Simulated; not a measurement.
# Co2Si3Ru: a trial structure relaxed

Aim: relax a trial structure of Co2Si3Ru and see where it ends.

Computed with an electronic-structure code (DFT PBE, scalar-relativistic, plane waves, PAW, unless a step's input says otherwise).

1 further run of the same task is left out (it didn't finish).

**1. The system as given**

It takes space group P4/mmm (No. 123, tetragonal). The conventional cell has a = 2.986 Å, b = 2.986 Å, c = 8.958 Å, α = 90.00°, β = 90.00°, γ = 90.00°. Co (site symmetry 4mm) is surrounded by 8 Si at 2.59 Å. Around Si (site symmetry 4mm) lie 4 Co at 2.59 Å and 4 Ru at 2.59 Å. Si (site symmetry 4/mmm) has 8 Co at 2.59 Å as nearest neighbours. Ru (site symmetry 4/mmm) is surrounded by 8 Si at 2.59 Å.

Coordinates:

```xyz
6
Lattice="2.9862 0.0000 0.0000 0.0000 2.9862 0.0000 0.0000 0.0000 8.9585" Properties=species:S:1:pos:R:3 pbc="T T T"
Co    0.0000    0.0000    2.9862
Co    0.0000    0.0000    5.9723
Si    1.4931    1.4931    1.4931
Si    1.4931    1.4931    4.4792
Si    1.4931    1.4931    7.4654
Ru    0.0000    0.0000    0.0000
```

The start is an ordering of an alloy on its end members' structure types: elements ordered on the sites of the SiRu type, Ru/Co on Ru (P4/mmm, No. 123).

**2. Probe: one point on a coarse mesh**

input.yaml

```yaml
crystal:
  lattice:
    - [2.98615703, 0.0, 0.0]
    - [0.0, 2.98615703, 0.0]
    - [0.0, 0.0, 8.95847108]
  atoms:
    - { symbol: Co, position: [0.0, 0.0, 0.33333333], spin: 3.0 }
    - { symbol: Co, position: [0.0, 0.0, 0.66666667], spin: 3.0 }
    - { symbol: Si, position: [0.5, 0.5, 0.16666667] }
    - { symbol: Si, position: [0.5, 0.5, 0.5] }
    - { symbol: Si, position: [0.5, 0.5, 0.83333333] }
    - { symbol: Ru, position: [0.0, 0.0, 0.0] }
basis:
  ecutwfc: 420
kpoints:
  mp_grid: { grid: [6, 6, 2] }
hamiltonian:
  xc: pbe
scf:
  occupations: { method: gaussian, width: 0.1 }
  lower_state_search: "off"
output:
  forces: true
  stress: true
  eigenvalues: true
  populations: true
magnetization:
  spin_polarized: true
```

Run with:

```bash
dft run input.yaml --threads 1 --pin off --max-ram 2560MiB --backend cpu --events-out ev --progress --plain --runs-dir out
```

Log:

```text
[... 49 lines left out ...]
SCF 1 converged in 16 iterations: F = -18040.191378 eV  dr2 = 2.80e-9
SCF converged after 16 iterations
Magnetization: 1.7876 μB (31.8938 up, 30.1062 down)
Absolute magnetization: 2.0500 μB (∫|ρ↑−ρ↓|, with the PAW one-centre terms)
Spin contamination: 0.0689 ħ² per cell (⟨S²⟩ above its minimum at these occupations)
Per-site moments (μB) at R_I (Å): [(0.9209539494674223, 1.0667612225432535), (0.9209539494674227, 1.0667612225432532), (0.0028498059761514847, 1.0667612225432535), (0.001303669722026094, 1.0667612438784781), (0.0028498059761513936, 1.0667612225432532), (0.026619949132818916, 1.066761243878478)]
Free energy (F): -18040.191378 eV
Harris-Foulkes:  -18040.191378 eV  (|F-HF|=1.94e-9)
Internal energy: -18040.174932 eV  (E = F + TS)
E sigma→0 (E₀):  -18040.183155 eV
Entropy (-TS):   -0.016447 eV (-2.741 meV/atom)
Fermi energy:    15.122802 eV
--- Per-component energies (eV) ---
  E_band       = -696.977732
  E_kinetic    = 1541.322127
  E_local      = -9242.798233  (includes V_loc(G=0)·N_el)
  E_nonlocal   = 1332.239186
  E_hartree    = 3837.230221
  E_xc         = -673.160979
  E_vxc        = -788.795362  (∫ρ·V_xc dr)
  E_paw        = -8032.925900  (= ΣΔE_a)
  E_vpaw       = -1213.410563  (= ΣTr[D̂ρ^β])
  E_aug_tail   = 0.000094  (compensation charges beyond the density's cutoff)
  E_ewald      = -6802.081447
  E_smearing   = -0.016447  (= −TS)
  E_closure    = 0.000000  (closes the sum)
  Σ components = -18040.191378   (vs F -18040.191378, Δ=0.00e0)
--- Forces (eV/Å), atoms counted from 1 ---
  atom   1  Co     0.00000000     0.00000000     0.01495819
  atom   2  Co     0.00000000     0.00000000    -0.01495819
  atom   3  Si     0.00000000     0.00000000     0.76063919
  atom   4  Si     0.00000000     0.00000000     0.00000000
  atom   5  Si     0.00000000     0.00000000    -0.76063919
  atom   6  Ru     0.00000000     0.00000000     0.00000000
  max |Σ_I F_I| component: 0.00e0 eV/Å
--- Stress (GPa, compression-positive) ---
      -20.280384       0.000000       0.000000
        0.000000     -20.280384       0.000000
        0.000000       0.000000     -20.682305
  P = ⅓ Tr σ = -20.4144 GPa (-204.144 kbar)
--- Band table (eV; the first three rows and the last of 40) ---
  k-point 0 ↑: bands = ["-80.5408", "-80.5402", "-57.9519", "-43.8503", "-43.8388", "-43.8192", "-43.8192", "-43.8183", "-43.8183", "-27.9790", "-27.9001", "-27.9001", "2.4752", "4.2386", "4.3158", "8.9329", "9.5752", "10.6127", "11.3294", "11.7824", "11.9560", "12.4751", "12.4751", "12.8090", "12.8090", "13.5510", "13.6054", "13.6437", "13.6437", "13.9027", "14.1567", "14.8845", "17.4241", "17.4566", "17.4566", "19.8606", "19.8606", "20.4717", "20.4717", "21.2268", "21.8865"]
  k-point 1 ↑: bands = ["-80.5409", "-80.5401", "-57.9519", "-43.8503", "-43.8388", "-43.8192", "-43.8192", "-43.8183", "-43.8183", "-27.9790", "-27.9001", "-27.9001", "2.8716", "3.0191", "5.7433", "7.3837", "10.6158", "10.6176", "11.3638", "11.7294", "12.0057", "12.3644", "12.3644", "13.2451", "13.2451", "13.2697", "13.2697", "13.5564", "13.5994", "14.1573", "14.1863", "15.2019", "16.1773", "18.1639", "18.1639", "18.3872", "18.3872", "21.2184", "21.8870", "21.9856", "21.9856"]
  k-point 2 ↑: bands = ["-80.5405", "-80.5399", "-57.9479", "-43.8497", "-43.8383", "-43.8250", "-43.8240", "-43.8188", "-43.8179", "-27.9731", "-27.9532", "-27.8954", "2.9443", "4.6632", "4.6709", "9.3195", "9.7397", "10.6222", "11.3721", "11.6604", "11.6936", "12.3103", "12.5279", "12.6074", "12.8727", "13.2425", "13.2533", "13.4227", "13.5789", "13.6858", "14.1220", "14.9456", "15.5911", "17.5403", "17.8094", "18.2970", "18.3708", "20.3929", "20.7265", "22.1522", "22.1930"]
  k-point 19 ↓: bands = ["-79.4483", "-79.4476", "-57.8990", "-42.7802", "-42.7774", "-42.7774", "-42.7763", "-42.7763", "-42.7684", "-28.0782", "-28.0782", "-27.8773", "6.6675", "8.0560", "9.2238", "9.2238", "10.0119", "10.5556", "10.5556", "10.7028", "10.7028", "11.9697", "11.9700", "12.7888", "13.8545", "13.8545", "14.0668", "14.0668", "15.1262", "15.1412", "15.2333", "15.3938", "15.4557", "15.8743", "16.7720", "16.9580", "16.9580", "17.0271", "18.1516", "18.6483", "18.7185"]
--- Löwdin populations: 6 sites ---
  site symbol       q [e]    m [muB]
     0     Co     16.5388     0.8859
     1     Co     16.5388     0.8859
     2     Si      4.0181     0.0116
     3     Si      4.2154     0.0437
     4     Si      4.0181     0.0116
     5     Ru     16.0179     0.0195
  spilling = 0.010530 (of n_electrons = 62.000000)
```

Run time: 12 s. Hardware: 1 thread of Arm Neoverse V2, shared host; peak memory 0.41 GiB.

By site:

| atom | moment in the atom's sphere (μB) | Löwdin electrons |
| --- | --- | --- |
| Co1 | 0.92 | 16.54 |
| Co2 | 0.92 | 16.54 |
| Si3 | 0.00 | 4.02 |
| Si4 | 0.00 | 4.22 |
| Si5 | 0.00 | 4.02 |
| Ru6 | 0.03 | 16.02 |

The Löwdin counts miss 0.65 of the 62 electrons, which the atomic orbitals do not span, so they are no charges.

The probe gives pressure -20.4 GPa, largest force 0.76 eV/Å, gap on this mesh none (metal). A guess like this is first relaxed loosely on the coarse mesh.

**3. Rough relaxation on the coarse mesh**

input.yaml: that of step 2 with these lines changed.

```diff
@@ -28 +28,6 @@
   spin_polarized: true
+relax:
+  adjacent_minimum: "off"
+  f_tol: 0.04
+  max_steps: 70
+  cell: { stress_tol: 0.4 }
```

Run with:

```bash
dft run input.yaml --threads 1 --pin off --max-ram 2560MiB --backend cpu --events-out ev --progress --plain --runs-dir out
```

Log:

```text
Warning: RAYON_NUM_THREADS=1 ignored (pool sized by the plan → 1); use --threads N
Engine: dft, aarch64-unknown-linux-gnu
Pseudopotentials: kind: paw
Pseudopotential: Co, paw, valence charge 17, recommended cutoff 420 eV (normal), Co.paw
Pseudopotential: Si, paw, valence charge 4, recommended cutoff 420 eV (normal), Si.paw
Pseudopotential: Ru, paw, valence charge 16, recommended cutoff 420 eV (normal), Ru.paw
Functional definition: PBE
  parameter kappa = 0.804
  parameter beta = 0.06672455060314922
  exchange = pbe_x(kappa = kappa, mu = beta*pi^2/3)
  correlation = pbe_c(beta = beta)
Crystal: 6 atoms, lattice volume = 79.884 Å³
Basis set: ecut = 420 eV, 1497 PW (Γ), exchange–correlation on 40×40×120 points (8 copies of the dense FFT grid, shifted against one another)
Bands: 41, of which v1, the nominal top of the filled ones, is band 31 counted from 1 (30 counted from 0)
Symmetry: 16 space group operations
Space group: P4/mmm (ITA 123), of the structure as read, at distance tolerance 4.3e-5 Å
Magnetic group: BNS 123.339 (UNI 999), of the structure as read, at distance tolerance 4.3e-5 Å
k-points: 20 of 72
Non-local potential: Co, projectors of the file, l = 0: 3, l = 1: 2, l = 2: 3, l = 3: 1
Non-local potential: Si, projectors of the file, l = 0: 2, l = 1: 2, l = 2: 2
Non-local potential: Ru, projectors of the file, l = 0: 3, l = 1: 2, l = 2: 2, l = 3: 1
PAW form: soft (Blöchl's): semilocal exchange-correlation on the pseudo side does not see the compensation charge
PAW one-centre angular grid: Co, 590 points (default); XC on 64 Gauss nodes
PAW one-centre angular grid: Si, 110 points (default); XC on 64 Gauss nodes
PAW one-centre angular grid: Ru, 590 points (default); XC on 64 Gauss nodes
Initial density: superposition of atomic densities (chi_scale 0.1, normalization cell)
Starting moments: Σ|m| = 6 μB on 2 of 6 sites
Initial wavefunctions: pseudopotential atomic-orbital guess
Functional: x = pbe(κ = 0.804, μ = 0.2195149727645171), c = pbe(β = 0.06672455060314922)
SCF iter   1: F=—  HF=-18041.092296 eV  |F-HF|=—  |Δ(HF+E_count)|=         —  Δρ=2.11e-1 (↑7.92e-2 ↓2.11e-1)  dr2=3.97e1  dr2_m=1.30e1  M=1.691 μB ∫|m|=2.335 μB  β_m=0.30  ethr=3.10e-3  ⟨swp⟩=6.5  Hψ=6224  notcnv=0
preconditioner: auto → Kerker (q_TF=auto, 2.615 Å⁻¹)  [metal: Δε(μ)=0.023 eV  Ē_g=7.382 eV  σ=0.100 eV  W_gap=0.13  n_scr=26 (ndim 8)  ℏωp=25.6 eV  f_vac=0.000  D(μ)=6.26/eV (n_scr^D=74)]
spin=Collinear: Kerker preconditioning applied to the charge; magnetization (m = ρ↑ − ρ↓) channel mixes plain (no charge-response kernel on spin).
SCF iter   2: F=—  HF=-18040.117093 eV  |F-HF|=—  |Δ(HF+E_count)|=   9.75e-1  Δρ=1.51e-1 (↑1.51e-1 ↓2.76e-2)  dr2=1.56e1  dr2_m=3.62e0  M=3.281 μB ∫|m|=4.302 μB  β_m=0.30  ethr=3.10e-3  ⟨swp⟩=3.0  Hψ=3675  notcnv=0  defer=129
SCF iter   3: F=—  HF=-18039.108863 eV  |F-HF|=—  |Δ(HF+E_count)|=    1.01e0  Δρ=1.09e-1 (↑9.60e-2 ↓1.09e-1)  dr2=1.20e0  dr2_m=7.49e0  M=2.263 μB ∫|m|=3.471 μB  β_m=0.30  ethr=3.10e-3  ⟨swp⟩=2.6  Hψ=3023  notcnv=0  defer=132
SCF iter   4: F=—  HF=-18039.496456 eV  |F-HF|=—  |Δ(HF+E_count)|=   3.88e-1  Δρ=8.08e-2 (↑7.54e-2 ↓8.08e-2)  dr2=3.29e-1  dr2_m=4.41e0  M=2.128 μB ∫|m|=3.294 μB  β_m=0.30  ethr=1.94e-3  ⟨swp⟩=2.0  Hψ=2075  notcnv=0  defer=136
Mixer restart at iter 4: flushing history
spin-set hold released at iteration 4 (the charge has settled, or the pull on large starting moments outlasts its swing): the magnetisation degrees of freedom join the quasi-Newton model from the next iteration; the mixer history was flushed
SCF iter   5: F=—  HF=-18039.772870 eV  |F-HF|=—  |Δ(HF+E_count)|=   2.76e-1  Δρ=6.40e-2 (↑6.40e-2 ↓5.78e-2)  dr2=1.44e-1  dr2_m=2.68e0  M=2.034 μB ∫|m|=3.133 μB  β_m=0.65  ethr=5.31e-4  ⟨swp⟩=2.0  Hψ=1851  notcnv=0  defer=137
SCF iter   6: F=—  HF=-18040.859312 eV  |F-HF|=—  |Δ(HF+E_count)|=    1.09e0  Δρ=9.38e-2 (↑3.18e-2 ↓9.38e-2)  dr2=1.07e1  dr2_m=7.32e-1  M=1.230 μB ∫|m|=1.725 μB  β_m=0.24  ethr=2.32e-4  ⟨swp⟩=2.6  Hψ=3464  notcnv=0  defer=137  recentre
SCF iter   7: F=—  HF=-18040.132168 eV  |F-HF|=—  |Δ(HF+E_count)|=   7.27e-1  Δρ=2.84e-2 (↑2.84e-2 ↓1.55e-2)  dr2=9.53e-2  dr2_m=3.45e-1  M=1.960 μB ∫|m|=2.650 μB  β_m=0.63  ethr=2.32e-4  ⟨swp⟩=2.5  Hψ=3382  notcnv=0  defer=116
SCF iter   8: F=—  HF=-18040.187049 eV  |F-HF|=—  |Δ(HF+E_count)|=   5.49e-2  Δρ=3.36e-3 (↑3.36e-3 ↓2.94e-3)  dr2=1.52e-3  dr2_m=6.82e-3  M=1.799 μB ∫|m|=2.188 μB  β_m=0.82  ethr=1.54e-4  ⟨swp⟩=2.3  Hψ=2774  notcnv=0  defer=111
SCF iter   9: F=—  HF=-18040.191776 eV  |F-HF|=—  |Δ(HF+E_count)|=   4.73e-3  Δρ=2.27e-3 (↑1.05e-3 ↓2.27e-3)  dr2=8.36e-3  dr2_m=3.29e-4  M=1.772 μB ∫|m|=2.044 μB  β_m=0.91  ethr=2.46e-6  ⟨swp⟩=2.1  Hψ=2904  notcnv=0  defer=111
SCF iter  10: F=—  HF=-18040.191704 eV  |F-HF|=—  |Δ(HF+E_count)|=   7.18e-5  Δρ=1.83e-3 (↑7.36e-4 ↓1.83e-3)  dr2=5.57e-3  dr2_m=2.45e-4  M=1.775 μB ∫|m|=2.041 μB  β_m=0.73  ethr=2.46e-6  ⟨swp⟩=1.2  Hψ=1560  notcnv=0  defer=108
SCF iter  11: F=—  HF=-18040.191448 eV  |F-HF|=—  |Δ(HF+E_count)|=   2.55e-4  Δρ=5.54e-4 (↑2.56e-4 ↓5.54e-4)  dr2=5.15e-4  dr2_m=1.99e-5  M=1.784 μB ∫|m|=2.045 μB  β_m=0.55  ethr=2.46e-6  ⟨swp⟩=1.5  Hψ=1606  notcnv=0  defer=108
SCF iter  12: F=—  HF=-18040.191422 eV  |F-HF|=—  |Δ(HF+E_count)|=   2.64e-5  Δρ=1.50e-4 (↑7.67e-5 ↓1.50e-4)  dr2=3.41e-5  dr2_m=1.17e-6  M=1.789 μB ∫|m|=2.050 μB  β_m=0.77  ethr=8.31e-7  ⟨swp⟩=1.6  Hψ=1579  notcnv=0  defer=108
SCF iter  13: F=—  HF=-18040.191379 eV  |F-HF|=—  |Δ(HF+E_count)|=   4.34e-5  Δρ=4.04e-5 (↑2.93e-5 ↓4.04e-5)  dr2=4.78e-6  dr2_m=8.48e-8  M=1.787 μB ∫|m|=2.048 μB  β_m=0.71  ethr=5.50e-8  ⟨swp⟩=1.8  Hψ=1760  notcnv=0  defer=108
SCF iter  14: F=—  HF=-18040.191379 eV  |F-HF|=—  |Δ(HF+E_count)|=   7.81e-9  Δρ=3.98e-5 (↑2.39e-5 ↓3.98e-5)  dr2=3.71e-6  dr2_m=6.41e-8  M=1.787 μB ∫|m|=2.049 μB  β_m=0.64  ethr=7.70e-9  ⟨swp⟩=1.0  Hψ=1531  notcnv=0  defer=108
SCF iter  15: F=—  HF=-18040.191378 eV  |F-HF|=—  |Δ(HF+E_count)|=   1.62e-7  Δρ=5.34e-6 (↑4.75e-6 ↓5.34e-6)  dr2=1.07e-7  dr2_m=1.04e-9  M=1.787 μB ∫|m|=2.049 μB  β_m=0.73  ethr=5.98e-9  ⟨swp⟩=1.0  Hψ=1533  notcnv=0  defer=108
SCF iter  16: F=-18040.191378 eV  HF=-18040.191378 eV  |F-HF|=1.94e-9  |Δ(HF+E_count)|=   2.81e-9  Δρ=1.54e-6 (↑7.54e-7 ↓1.54e-6)  dr2=2.80e-9  dr2_m=4.79e-10  M=1.788 μB ∫|m|=2.049 μB  ethr=1.61e-10  ⟨swp⟩=9.0  Hψ=5786  notcnv=0
SCF 1 converged in 16 iterations: F = -18040.191378 eV  dr2 = 2.80e-9
relax step   1: F+E_penalty+E_count = -18040.19137837 eV  Δ(F+E_penalty+E_count) = +0.000e0 eV  max|allowed force component| = 7.606e-1 eV/Å  Δτ_max = 0.0000 Å  P = -20.414 GPa  Ω = 79.884 Å³  (16 SCF iters, dr2 threshold 1.00e-7 eV, accepted)
[... from here on, the SCF cycles and remarks between the steps are left out ...]
relax step   2: F+E_penalty+E_count = -18041.06787287 eV  Δ(F+E_penalty+E_count) = -8.765e-1 eV  max|allowed force component| = 5.906e-1 eV/Å  Δτ_max = 0.0695 Å  P = -3.826 GPa  Ω = 70.543 Å³  energy of the carried Pulay correction = +4.249e-3 eV  (12 SCF iters, dr2 threshold 6.00e-7 eV, accepted)
relax step   3: F+E_penalty+E_count = -18041.13737396 eV  Δ(F+E_penalty+E_count) = -6.950e-2 eV  max|allowed force component| = 5.033e-2 eV/Å  Δτ_max = 0.0601 Å  P = +1.958 GPa  Ω = 68.063 Å³  energy of the carried Pulay correction = +5.468e-3 eV  (16 SCF iters, dr2 threshold 6.00e-7 eV, accepted)
relax step   4: F+E_penalty+E_count = -18041.15561827 eV  Δ(F+E_penalty+E_count) = -1.824e-2 eV  max|allowed force component| = 1.437e-1 eV/Å  Δτ_max = 0.0051 Å  P = +0.279 GPa  Ω = 68.450 Å³  energy of the carried Pulay correction = +5.275e-3 eV  (13 SCF iters, dr2 threshold 6.00e-7 eV, accepted)
relax step   5: F+E_penalty+E_count = -18041.15077042 eV  Δ(F+E_penalty+E_count) = +4.848e-3 eV  max|allowed force component| = 1.242e-1 eV/Å  Δτ_max = 0.0173 Å  P = +0.077 GPa  Ω = 68.530 Å³  energy of the carried Pulay correction = +5.235e-3 eV  (14 SCF iters, dr2 threshold 6.00e-7 eV, rejected (line search))
relax step   6: F+E_penalty+E_count = -18041.15887674 eV  Δ(F+E_penalty+E_count) = -3.258e-3 eV  max|allowed force component| = 2.189e-2 eV/Å  Δτ_max = 0.0133 Å  P = -0.345 GPa  Ω = 68.656 Å³  energy of the carried Pulay correction = +5.173e-3 eV  (15 SCF iters, accepted)
relax step   7: F+E_penalty+E_count = -18041.15913414 eV  Δ(F+E_penalty+E_count) = -2.574e-4 eV  max|allowed force component| = 7.211e-3 eV/Å  Δτ_max = 0.0012 Å  P = +0.008 GPa  Ω = 68.557 Å³  energy of the carried Pulay correction = +5.222e-3 eV  (13 SCF iters, dr2 threshold 6.00e-7 eV, accepted)
relax step   8: F+E_penalty+E_count = -18041.15469185 eV  Δ(F+E_penalty+E_count) = +4.442e-3 eV  max|allowed force component| = 7.493e-3 eV/Å  Δτ_max = 0.0000 Å  P = +0.001 GPa  Ω = 68.557 Å³  stress off target by 8.07e-2 GPa  SCF on the basis re-selected at this cell (its energy is not comparable with the rows above)  (7 SCF iters)
basis re-selected at this cell: Δ(F+E_penalty+E_count) = +4.442e-3 eV, ΔP = -0.007 GPa vs the last step (what re-selecting the basis moved, of the pressure what is left beyond the Pulay correction that the steps carried, after the strain that the cell walked since its last selection, with what the two solves' SCF thresholds leave and, on support functions, any second-order correction that the steps lacked; it is no measure of the basis error at this ecutwfc). This SCF's stress stands 8.07e-2 GPa from its target on what of the cell is left free (relax.cell.stress_tol is 4.00e-1 GPa) and its largest allowed force component is 7.49e-3 eV/Å (relax.f_tol is 4.00e-2 eV/Å): within both
SCF converged after 7 iterations
Magnetization: 0.0000 μB (31.0000 up, 31.0000 down)
Absolute magnetization: 0.0000 μB (∫|ρ↑−ρ↓|, with the PAW one-centre terms)
Spin contamination: 0.0000 ħ² per cell (⟨S²⟩ above its minimum at these occupations)
Per-site moments (μB) at R_I (Å): [(1.52448773929773e-5, 0.9981725308619113), (1.5244877393060976e-5, 0.998172530861912), (2.1459592440206477e-7, 0.9981725308619113), (1.9465721124692119e-7, 1.0025069401230895), (2.1459592440197244e-7, 0.998172530861912), (3.9979129645290386e-7, 1.0440274228369115)]
Free energy (F): -18041.154692 eV
Harris-Foulkes:  -18041.154692 eV  (|F-HF|=8.00e-11)
Internal energy: -18041.132434 eV  (E = F + TS)
E sigma→0 (E₀):  -18041.143563 eV
Entropy (-TS):   -0.022258 eV (-3.710 meV/atom)
Fermi energy:    17.982910 eV
--- Per-component energies (eV) ---
  E_band       = -528.260475
  E_kinetic    = 1568.286995
  E_local      = -8782.613474  (includes V_loc(G=0)·N_el)
  E_nonlocal   = 1331.545778
  E_hartree    = 3687.461825
  E_xc         = -682.908426
  E_vxc        = -802.037498  (∫ρ·V_xc dr)
  E_paw        = -8035.656246  (= ΣΔE_a)
  E_vpaw       = -1218.365951  (= ΣTr[D̂ρ^β])
  E_aug_tail   = -0.000104  (compensation charges beyond the density's cutoff)
  E_ewald      = -7127.248782
  E_smearing   = -0.022258  (= −TS)
  E_closure    = 0.000000  (closes the sum)
  Σ components = -18041.154692   (vs F -18041.154692, Δ=0.00e0)
--- Forces (eV/Å), atoms counted from 1 ---
  atom   1  Co     0.00000000     0.00000000    -0.00082119
  atom   2  Co     0.00000000     0.00000000     0.00082119
  atom   3  Si     0.00000000     0.00000000     0.00749279
  atom   4  Si     0.00000000     0.00000000     0.00000000
  atom   5  Si     0.00000000     0.00000000    -0.00749279
  atom   6  Ru     0.00000000     0.00000000     0.00000000
  max |Σ_I F_I| component: 1.29e-26 eV/Å
--- Stress (GPa, compression-positive) ---
       -0.038839       0.000000       0.000000
        0.000000      -0.038839       0.000000
        0.000000       0.000000       0.080738
  P = ⅓ Tr σ = 0.0010 GPa (0.010 kbar)
--- Band table (eV; the first three rows and the last of 40) ---
  k-point 0 ↑: bands = ["-77.0213", "-77.0164", "-54.9597", "-40.4395", "-40.3869", "-40.2986", "-40.2986", "-40.2937", "-40.2937", "-25.0816", "-24.8651", "-24.8651", "4.1441", "6.2166", "6.6709", "11.7176", "12.1486", "13.1838", "13.9854", "14.6570", "15.0567", "15.2322", "15.2322", "15.5682", "15.5682", "16.6349", "16.7732", "16.9544", "16.9544", "17.3507", "18.0385", "18.6834", "20.1282", "20.1282", "22.1401", "23.4850", "23.4850", "23.6830", "23.6830", "24.2654", "25.1494"]
[... 3 lines left out ...]
--- Relaxed structure (7 steps of the walk, 6 accepted, 1 SCFs on fresh bases) ---
  F+E_penalty+E_count = -18041.15469185 eV   max|allowed force component| = 7.493e-3 eV/Å   (the final SCF, on the basis selected at the relaxed cell)
  cell:  # Å, volume = 68.5568 Å³
    - [2.891338129847327, -7.5114294808908e-35, 0.0]
    - [-7.5114294808908e-35, 2.891338129847327, 0.0]
    - [0.0, 0.0, 8.200736203662519]
  atoms:
    - { symbol: Co, position: [-8.469202681712702e-35, -1.2890655544302425e-35, 0.3397732436727388] }
    - { symbol: Co, position: [-8.569976536130701e-35, 1.935697786945739e-35, 0.6602267563272608] }
    - { symbol: Si, position: [0.49999999999999994, 0.49999999999999994, 0.18192896988393642] }
    - { symbol: Si, position: [0.49999999999999994, 0.49999999999999994, 0.49999999999999994] }
    - { symbol: Si, position: [0.49999999999999994, 0.49999999999999994, 0.8180710301160634] }
    - { symbol: Ru, position: [1.0677829657707187e-34, 2.3387932046177365e-35, 1.2909371554480377e-19] }
--- Löwdin populations: 6 sites ---
  site symbol       q [e]    m [muB]
     0     Co     16.6585     0.0000
     1     Co     16.6585     0.0000
     2     Si      3.9243     0.0000
     3     Si      4.0516     0.0000
     4     Si      3.9243     0.0000
     5     Ru     16.0687     0.0000
  spilling = 0.011518 (of n_electrons = 62.000000)
```

Run time: 91 s. Hardware: 1 thread of Arm Neoverse V2, shared host; peak memory 0.43 GiB.

Step by step:

| step | E - E(step 1) (eV/cell) | largest force component (eV/Å) | pressure (GPa) | volume (Å³) |
| --- | --- | --- | --- | --- |
| 1 | 0.0000 | 0.7606 | -20.41 | 79.88 |
| 2 | -0.8765 | 0.5906 | -3.83 | 70.54 |
| 3 | -0.9460 | 0.0503 | 1.96 | 68.06 |
| 4 | -0.9642 | 0.1437 | 0.28 | 68.45 |
| 5 | -0.9594 | 0.1242 | 0.08 | 68.53 |
| 6 | -0.9675 | 0.0219 | -0.34 | 68.66 |
| 7 | -0.9678 | 0.0072 | 0.01 | 68.56 |
| 8 | -0.9633 | 0.0075 | 0.00 | 68.56 |

Step 1 is the start. Step 8 repeats the geometry before it on a plane-wave basis chosen anew for that cell, so its energy need not be comparable with the rows above. Step 5 was tried and not accepted.

|  | before | after | change |
| --- | --- | --- | --- |
| a (Å) | 2.986 | 2.891 | -3.2 % |
| b (Å) | 2.986 | 2.891 | -3.2 % |
| c (Å) | 8.958 | 8.201 | -8.5 % |
| volume (Å³/atom) | 13.31 | 11.43 | -14.2 % |
| shortest distance (Å) | 2.586 | 2.420 | -6.4 % |
| space group (0.01 Å) | P4/mmm | P4/mmm | same |

Forces and stress were held to the start's 16 operations: a distortion of lower symmetry was not tested.

By site:

| atom | Löwdin electrons |
| --- | --- |
| Co1 | 16.66 |
| Co2 | 16.66 |
| Si3 | 3.92 |
| Si4 | 4.05 |
| Si5 | 3.92 |
| Ru6 | 16.07 |

The Löwdin counts miss 0.71 of the 62 electrons, which the atomic orbitals do not span, so they are no charges.

(Part 1 of 2 ends here.)
